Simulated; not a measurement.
Relaxation of a periodic cell of 23 atoms, Si$_{6}$BO$_{16}$ (host SiO2, host structure I4/mmm, dopant B, one Si atom removed), cell charge -1, to a largest force component of 0.03 eV/Å in at most 60 steps.

Level of theory: DFT PBE-D3(BJ), scalar-relativistic, plane waves, PAW. Settings: PAW set soft_1, cutoff 420 eV, k mesh 2x2x1, fermi-dirac smearing 0.05 eV, no spin polarisation.

```xyz
23
Lattice="-6.5170 6.5170 2.6240 6.5170 -6.5170 2.6240 6.5170 6.5170 -2.6240" Properties=species:S:1:pos:R:3
Si 4.970 2.740 0.000
Si 3.777 -1.547 2.624
B 2.740 4.970 0.000
Si -1.547 3.777 2.624
Si 8.064 2.740 0.000
Si 1.547 3.777 2.624
Si 3.777 1.547 2.624
O -1.862 8.379 1.312
O 4.655 -1.862 1.312
O 8.379 1.862 1.312
O 1.862 4.655 1.312
O 8.379 -1.862 1.312
O 1.862 8.379 1.312
O -1.862 4.655 1.312
O 4.655 1.862 1.312
O 6.517 3.168 0.000
O 3.349 0.000 2.624
O 3.168 6.517 0.000
O 0.000 3.349 2.624
O 4.083 4.083 0.000
O 2.434 -2.434 2.624
O -2.434 2.434 2.624
O 2.434 2.434 2.624
```

Q: Where does it end, and by what steps?

A: It did not converge within its limit. Limits of this set-up: coarse k mesh, no spin, though dangling bonds at a vacancy may carry it, a small cell, in which the defect meets its images, charged cell in a uniform background, uncorrected. After 59 steps the energy has fallen by 4.189 eV; O18 moved furthest, 2.00 Å. Parted: B3–O12 (1.61 → 2.37 Å). Joined: O10–O22 (2.64 → 1.55 Å), O12–O18 (2.63 → 1.47 Å).

```
step  energy less start (eV)  largest force component (eV/Å)  accepted
   0                  0.0000                           3.989       yes
   3                 -1.5171                           0.772       yes
   6                 -1.7093                           0.421       yes
   9                 -2.2199                           0.451       yes
  12                 -2.3068                           0.347       yes
  15                 -2.3177                           0.210       yes
  18                 -2.3257                           0.131       yes
  21                 -2.3421                           0.404       yes
  24                 -2.5753                           1.258       yes
  27                 -2.9762                           0.478       yes
  30                 -3.0950                           0.396       yes
  33                 -3.2389                           1.159        no
  36                 -3.4398                           0.448       yes
  39                 -3.5763                           0.598       yes
  42                 -3.6499                           0.241       yes
  45                 -3.6950                           0.464       yes
  48                 -3.7129                           0.191       yes
  51                 -3.7351                           0.904       yes
  54                 -3.8971                           0.625       yes
  57                 -4.0972                           1.511        no
  59                 -4.1658                           0.551        no
```

```xyz
23
Lattice="-6.5170 6.5170 2.6240 6.5170 -6.5170 2.6240 6.5170 6.5170 -2.6240" Properties=species:S:1:pos:R:3
Si 5.155 2.879 0.487
Si 3.806 -1.403 2.299
B 2.923 4.462 0.280
Si -1.732 3.958 2.249
Si 8.317 2.764 0.017
Si 1.357 3.667 2.534
Si 3.806 1.678 3.033
O -2.037 8.528 1.863
O 4.560 -1.463 0.838
O 9.442 2.201 1.184
O 1.841 4.257 1.084
O 7.900 -1.716 1.137
O 1.771 8.074 1.664
O -1.598 4.613 0.769
O 4.862 2.085 1.879
O 6.716 3.232 0.421
O 3.439 0.122 2.773
O 2.785 4.863 -1.048
O -0.232 3.259 2.476
O 4.240 4.261 0.618
O 2.421 -2.220 2.289
O -3.132 3.102 2.359
O 2.338 2.420 2.907
```

Run time: 13 min on 1 thread of Arm Neoverse V1 (shared host), peak memory 0.87 GiB.
